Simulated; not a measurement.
**SrHfN2: one candidate structure**

Aim: relax SrHfN2 from this start, structure listed in a database for this formula (P4/nmm, No. 129), and see where it ends.

Method: DFT r2SCAN, scalar-relativistic, plane waves, PAW.

## (1) The structure to begin with

It takes space group P4/nmm (No. 129, tetragonal). Conventional cell: a = 4.021 Å, b = 4.021 Å, c = 8.221 Å, α = 90.00°, β = 90.00°, γ = 90.00°. Sr (site symmetry 4mm) has 5 N at 2.54 to 2.85 Å in its first shell of neighbours. Hf (site symmetry 4mm) is surrounded by 5 N at 1.99 to 2.15 Å. N (site symmetry -4m2) is surrounded by 4 Hf at 2.15 Å. Around N (site symmetry 4mm) lie 1 Hf at 1.99 Å and 5 Sr at 2.54 to 2.85 Å.

As a file:

```
Sr Hf N
1.0
     4.02121    0.00000    0.00000
     0.00000    4.02121    0.00000
     0.00000    0.00000    8.22139
Sr Hf N
2 2 4
Direct
  0.00000 0.50000 0.14301
  0.50000 0.00000 0.85699
  0.00000 0.50000 0.59238
  0.50000 0.00000 0.40762
  0.00000 0.00000 0.50000
  0.50000 0.50000 0.50000
  0.00000 0.50000 0.83428
  0.50000 0.00000 0.16572
```

## (2) Probe: one point at the start

Contents of input.yaml:

```yaml
crystal:
  lattice:
    - [4.02121058, 0.0, 0.0]
    - [0.0, 4.02121058, 0.0]
    - [0.0, 0.0, 8.22138958]
  atoms:
    - { symbol: Sr, position: [0.0, 0.5, 0.14300832] }
    - { symbol: Sr, position: [0.5, 0.0, 0.85699168] }
    - { symbol: Hf, position: [0.0, 0.5, 0.59237743] }
    - { symbol: Hf, position: [0.5, 0.0, 0.40762257] }
    - { symbol: "N", position: [0.0, 0.0, 0.5] }
    - { symbol: "N", position: [0.5, 0.5, 0.5] }
    - { symbol: "N", position: [0.0, 0.5, 0.83427863] }
    - { symbol: "N", position: [0.5, 0.0, 0.16572137] }
basis:
  ecutwfc: 500
kpoints:
  mp_grid: { grid: [4, 4, 2] }
hamiltonian:
  xc: r2scan
scf:
  occupations: { method: gaussian, width: 0.1 }
  lower_state_search: "off"
output:
  forces: true
  stress: true
  eigenvalues: true
```

On the command line:

```console
> dft run input.yaml --threads 1 --pin off --max-ram 2560MiB --backend cpu --events-out ev --progress --plain --runs-dir out
```

Log (excerpt; [...] marks lines left out):

```text
Warning: RAYON_NUM_THREADS=1 ignored (pool sized by the plan → 1); use --threads N
[...]
Pseudopotentials: kind: paw
Pseudopotential: Sr, paw, valence charge 10, recommended cutoff 500 eV (meta_gga), Sr.paw
Pseudopotential: Hf, paw, valence charge 26, recommended cutoff 500 eV (meta_gga), Hf.paw
Pseudopotential: N, paw, valence charge 5, recommended cutoff 500 eV (meta_gga), N.paw
Functional definition: r2SCAN
[...]
Crystal: 8 atoms, lattice volume = 132.941 Å³
Basis set: ecut = 500 eV, 3389 PW (Γ), exchange–correlation on 120×120×240 points (64 copies of the dense FFT grid, shifted against one another)
Bands: 56, of which v1, the nominal top of the filled ones, is band 46 counted from 1 (45 counted from 0)
Symmetry: 16 space group operations
Space group: P4/nmm (ITA 129), of the structure as read, at distance tolerance 5.1e-5 Å
k-points: 12 of 32
[...]
SCF iter   1: F=-40128.418727 eV  HF=-40128.361198 eV  |F-HF|=5.75e-2  |Δ(HF+E_count)|=         —  Δρ=8.84e-3  dr2=1.21e-1  dr2_τ=4.39e-1  ethr=1.77e-3  ⟨swp⟩=9.2  Hψ=3113  notcnv=0
[...]
SCF iter   9: F=-40128.523849 eV  HF=-40128.523849 eV  |F-HF|=3.46e-9  |Δ(HF+E_count)|=   1.24e-8  Δρ=3.04e-6  dr2=1.53e-8  dr2_τ=8.73e-10  ethr=1.09e-10  ⟨swp⟩=11.8  Hψ=3217  notcnv=0
[...]
SCF converged after 9 iterations
Free energy (F): -40128.523849 eV
[...]
E sigma→0 (E₀):  -40128.523849 eV
Fermi energy:    12.650504 eV
[...]
--- Forces (eV/Å), atoms counted from 1 ---
  atom   1  Sr     0.00000000     0.00000000    -0.03624286
  atom   2  Sr     0.00000000     0.00000000     0.03624286
  atom   3  Hf    -0.00000000     0.00000000     0.11558828
  atom   4  Hf    -0.00000000     0.00000000    -0.11558828
  atom   5  N      0.00000000     0.00000000     0.00000000
  atom   6  N      0.00000000     0.00000000     0.00000000
  atom   7  N      0.00000000     0.00000000     0.04585988
  atom   8  N      0.00000000     0.00000000    -0.04585988
[...]
--- Stress (GPa, compression-positive) ---
        0.572303       0.000000       0.000000
        0.000000       0.572303       0.000000
        0.000000       0.000000       0.360759
  P = ⅓ Tr σ = 0.5018 GPa (5.018 kbar)
--- Band table (eV; the first three rows and the last of 12) ---
[...]
```

Run time: 14 s. Hardware: 1 thread of Arm Neoverse V2, shared host; peak memory 0.64 GiB.

From the probe: pressure 0.5 GPa, largest force 0.12 eV/Å, gap on this mesh 1.95 eV. The gap decides the next run's mesh: 8×8×4 points and a smearing of 0.02 eV.

## (3) Full relaxation

Edit input.yaml of step 2 so:

```diff
@@ -17,3 +17,3 @@
 kpoints:
-  mp_grid: { grid: [4, 4, 2] }
+  mp_grid: { grid: [8, 8, 4] }
 hamiltonian:
@@ -21,4 +21,3 @@
 scf:
-  occupations: { method: gaussian, width: 0.1 }
-  lower_state_search: "off"
+  occupations: { method: gaussian, width: 0.02 }
 output:
@@ -27 +26,10 @@
   eigenvalues: true
+  write_density: true
+  write_potential: true
+  elf: true
+  volumetric_format: npy
+relax:
+  adjacent_minimum: "off"
+  f_tol: 0.01
+  max_steps: 80
+  cell: { stress_tol: 0.05 }
```

On the command line:

```console
> dft run input.yaml --threads 1 --pin off --max-ram 2560MiB --backend cpu --events-out ev --progress --plain --runs-dir out
```

Log (excerpt; [...] marks lines left out):

```text
Warning: RAYON_NUM_THREADS=1 ignored (pool sized by the plan → 1); use --threads N
[...]
[... 5 set-up lines as earlier in the session ...]
[...]
Crystal: 8 atoms, lattice volume = 132.941 Å³
Basis set: ecut = 500 eV, 3389 PW (Γ), exchange–correlation on 120×120×240 points (64 copies of the dense FFT grid, shifted against one another)
Bands: 56, of which v1, the nominal top of the filled ones, is band 46 counted from 1 (45 counted from 0)
[... 2 set-up lines as earlier in the session ...]
k-points: 45 of 256
[...]
--- Relaxed structure (4 steps of the walk, 3 accepted, 1 SCFs on fresh bases) ---
  F+E_penalty+E_count = -40128.54154977 eV   max|allowed force component| = 9.776e-3 eV/Å   (the final SCF, on the basis selected at the relaxed cell)
  cell:  # Å, volume = 133.3027 Å³
    - [4.027001780982975, 1.8967977599088406e-35, 0.0]
    - [-9.483988799544203e-36, 4.027001780982975, 0.0]
    - [0.0, 0.0, 8.220064922665085]
  atoms:
    - { symbol: Sr, position: [6.548046399106819e-37, 0.5, 0.142470115571113] }
    - { symbol: Sr, position: [0.5, -1.8708703997448042e-37, 0.8575298844288874] }
    - { symbol: Hf, position: [3.6481972795023706e-36, 0.5, 0.5927603563267826] }
    - { symbol: Hf, position: [0.5, -3.7417407994896117e-37, 0.40723964367321774] }
    - { symbol: N, position: [2.1515009597065263e-36, -1.8708703997448054e-37, 0.5000000000000001] }
    - { symbol: N, position: [0.5, 0.5, 0.5000000000000001] }
    - { symbol: N, position: [-4.9578065593237346e-36, 0.5, 0.8348554237658335] }
    - { symbol: N, position: [0.5, 1.4966963197958443e-36, 0.1651445762341667] }
```

Wall time 3.5 min (1 thread of Arm Neoverse V2, shared host); peak memory 0.81 GiB.

Relaxation path:

| step | energy from step 1 (eV/cell) | largest force component (eV/Å) | pressure (GPa) | volume (Å³) |
| --- | --- | --- | --- | --- |
| 1 | 0.0000 | 0.0717 | 0.44 | 132.94 |
| 2 | 0.0007 | 0.1113 | -0.16 | 133.55 |
| 3 | -0.0011 | 0.0197 | 0.00 | 133.21 |
| 4 | -0.0012 | 0.0097 | -0.02 | 133.30 |
| 5 | -0.0012 | 0.0098 | -0.02 | 133.30 |

Step 1 is the start. Step 5 repeats the geometry before it on a plane-wave basis chosen anew for that cell, so its energy need not be comparable with the rows above. Step 2 was tried and not accepted.

|  | before | after | change |
| --- | --- | --- | --- |
| a (Å) | 4.021 | 4.027 | +0.1 % |
| b (Å) | 4.021 | 4.027 | +0.1 % |
| c (Å) | 8.221 | 8.220 | 0.0 % |
| volume (Å³/atom) | 16.62 | 16.66 | +0.3 % |
| shortest distance (Å) | 1.989 | 1.990 | +0.1 % |
| space group (0.01 Å) | P4/nmm | P4/nmm | same |

The run keeps the 16 symmetry operations of the start, so it could not have lowered the symmetry.

Density in a lattice plane of the grid's cell (edges 4.03 and 8.22 Å, at 0.000 of the third edge), which holds Sr and Hf and N.

Ten even steps from ' ' (0.02 e/Å³) to '@' (32.86 e/Å³):
```
                        
                        
                        
                        
                        
                        
                        
                        
                        
..                      
          --**--        
        ..**@@**..      
          ::==::        
                        
                        
            ..          
            ..          
                        
                        
                        
```
Columns run along the first of these edges and rows up along the second, over one cell in 12 and 20 even steps from the bottom left corner. Atoms in the plane (fractional): Sr at (0.50, 0.86), Hf at (0.50, 0.41), N at (0.00, 0.50), N at (0.50, 0.17).

ELF in the same plane.

Values, 12 rows by 6 columns:
```
0.03 0.07 0.85 0.69 0.85 0.07
0.04 0.11 0.85 0.11 0.85 0.11
0.06 0.03 0.57 0.86 0.57 0.03
0.36 0.23 0.03 0.03 0.03 0.23
0.79 0.74 0.14 0.06 0.14 0.74
0.01 0.80 0.19 0.75 0.19 0.80
0.79 0.51 0.74 0.77 0.74 0.51
0.36 0.09 0.39 0.72 0.39 0.09
0.06 0.32 0.66 0.73 0.66 0.32
0.04 0.49 0.80 0.04 0.80 0.49
0.03 0.38 0.79 0.85 0.79 0.38
0.03 0.04 0.07 0.14 0.07 0.04
```
Columns run along the first of these edges and rows up along the second, over one cell in 6 and 12 even steps from the bottom left corner. Atoms in the plane (fractional): Sr at (0.50, 0.86), Hf at (0.50, 0.41), N at (0.00, 0.50), N at (0.50, 0.17).

Both are smooth fields of the valence electrons: close to the nuclei they are not physical.

Outside the cores ELF peaks at 0.86 in the shell around N, 0.8 Å from N; 0.82 beside N, off the lines to its neighbours, 0.7 Å from N.

## (4) Changed: dr2_threshold 1.0e-05

Contents of input.yaml:

```yaml
crystal:
  lattice:
    - [4.027001781, 0.0, 0.0]
    - [0.0, 4.027001781, 0.0]
    - [0.0, 0.0, 8.2200649227]
  atoms:
    - { symbol: Sr, position: [0.0, 0.5, 0.1424701156] }
    - { symbol: Sr, position: [0.5, 0.0, 0.8575298844] }
    - { symbol: Hf, position: [0.0, 0.5, 0.5927603563] }
    - { symbol: Hf, position: [0.5, 0.0, 0.4072396437] }
    - { symbol: "N", position: [0.0, 0.0, 0.5] }
    - { symbol: "N", position: [0.5, 0.5, 0.5] }
    - { symbol: "N", position: [0.0, 0.5, 0.8348554238] }
    - { symbol: "N", position: [0.5, 0.0, 0.1651445762] }
basis:
  ecutwfc: 500
kpoints:
  mp_grid: { grid: [8, 8, 4] }
hamiltonian:
  xc: r2scan
scf:
  occupations: { method: gaussian, width: 0.02 }
  convergence: { dr2_threshold: 1.0e-05 }
output:
  forces: true
  eigenvalues: true
  stress: true
```

On the command line:

```console
> dft run input.yaml --threads 1 --pin off --max-ram 2560MiB --backend cpu --events-out ev --progress --plain --runs-dir out
```

Log (excerpt; [...] marks lines left out):

```text
Warning: scf.convergence.dr2_threshold = 1e-5 eV is looser than this run's default, which is 1e-7 eV or tighter. The error in the forces grows as the threshold's square root, so leave the key out unless less accurate forces are enough
Warning: output.stress: scf.convergence.dr2_threshold = 1e-5 eV is looser than the 8e-10 eV advised for a printed stress (1e-10 eV for each atom of the cell: 8). What an SCF threshold leaves in a stress goes as its square root, and in the free energy as the threshold itself, and one [...]
Warning: RAYON_NUM_THREADS=1 ignored (pool sized by the plan → 1); use --threads N
[...]
[... 5 set-up lines as earlier in the session ...]
[...]
Crystal: 8 atoms, lattice volume = 133.303 Å³
Basis set: ecut = 500 eV, 3413 PW (Γ), exchange–correlation on 120×120×240 points (64 copies of the dense FFT grid, shifted against one another)
[...]
k-points: 45 of 256
[...]
SCF iter   1: F=—  HF=-40128.380318 eV  |F-HF|=—  |Δ(HF+E_count)|=         —  Δρ=8.60e-3  dr2=1.10e-1  dr2_τ=4.31e-1  ethr=1.77e-3  ⟨swp⟩=8.3  Hψ=11632  notcnv=0  defer=2
[...]
SCF iter   7: F=-40128.541548 eV  HF=-40128.541550 eV  |F-HF|=1.94e-6  |Δ(HF+E_count)|=   6.18e-6  Δρ=4.09e-5  dr2=3.08e-6  dr2_τ=3.00e-7  ethr=1.09e-8  ⟨swp⟩=12.1  Hψ=12821  notcnv=0
[...]
SCF converged after 7 iterations
Free energy (F): -40128.541548 eV
[...]
E sigma→0 (E₀):  -40128.541548 eV
Fermi energy:    12.611013 eV
[...]
--- Forces (eV/Å), atoms counted from 1 ---
  atom   1  Sr     0.00000000     0.00000000     0.00877715
  atom   2  Sr     0.00000000     0.00000000    -0.00877715
  atom   3  Hf     0.00000000     0.00000000     0.00239072
  atom   4  Hf     0.00000000     0.00000000    -0.00239072
  atom   5  N      0.00000000     0.00000000     0.00000000
  atom   6  N      0.00000000     0.00000000     0.00000000
  atom   7  N      0.00000000     0.00000000     0.00322840
  atom   8  N      0.00000000     0.00000000    -0.00322840
[...]
--- Stress (GPa, compression-positive) ---
       -0.016700       0.000000       0.000000
        0.000000      -0.016700       0.000000
        0.000000       0.000000      -0.034583
  P = ⅓ Tr σ = -0.0227 GPa (-0.227 kbar)
--- Band table (eV; the first three rows and the last of 45) ---
[...]
```

Wall time 40 s (1 thread of Arm Neoverse V2, shared host); peak memory 0.76 GiB.

| run | ending | energy change | pressure (GPa) | gap (eV) | force (eV/Å) | cycles | time |
| --- | --- | --- | --- | --- | --- | --- | --- |
| step 3 | converged | 0 | 0.0 | 1.97 | 0.01 | - | 3.5 min |
| variant | converged | 0.0 meV/atom | 0.0 | 1.97 | 0.01 | 7 | 40 s |

Same state: the changed convergence setting leaves the energy within 0.5 meV/atom.

## (5) Results

Formation energies count from the elements, computed with the same settings in runs not shown here.

```
                          quantity                                                                      value
                              cell  a = 4.027 Å, b = 4.027 Å, c = 8.220 Å, α = 90.00°, β = 90.00°, γ = 90.00°
                       space group                                                           P4/nmm (No. 129)
                            volume                                                              16.66 Å³/atom
                   gap on the mesh                                                                    1.97 eV
formation energy from the elements                                                             -1.618 eV/atom
```

The space group stayed P4/nmm, and from the first guess the volume went from 16.62 to 16.66 Å³/atom. With -1.62 eV/atom it lies under the elements, which doesn't yet make it stable against other compounds of them. These runs have no spin-orbit coupling; with Hf it would split and shift bands.

These are semilocal Kohn-Sham gaps, which aren't the measured quantity. Such gaps usually fall short of the measured ones.
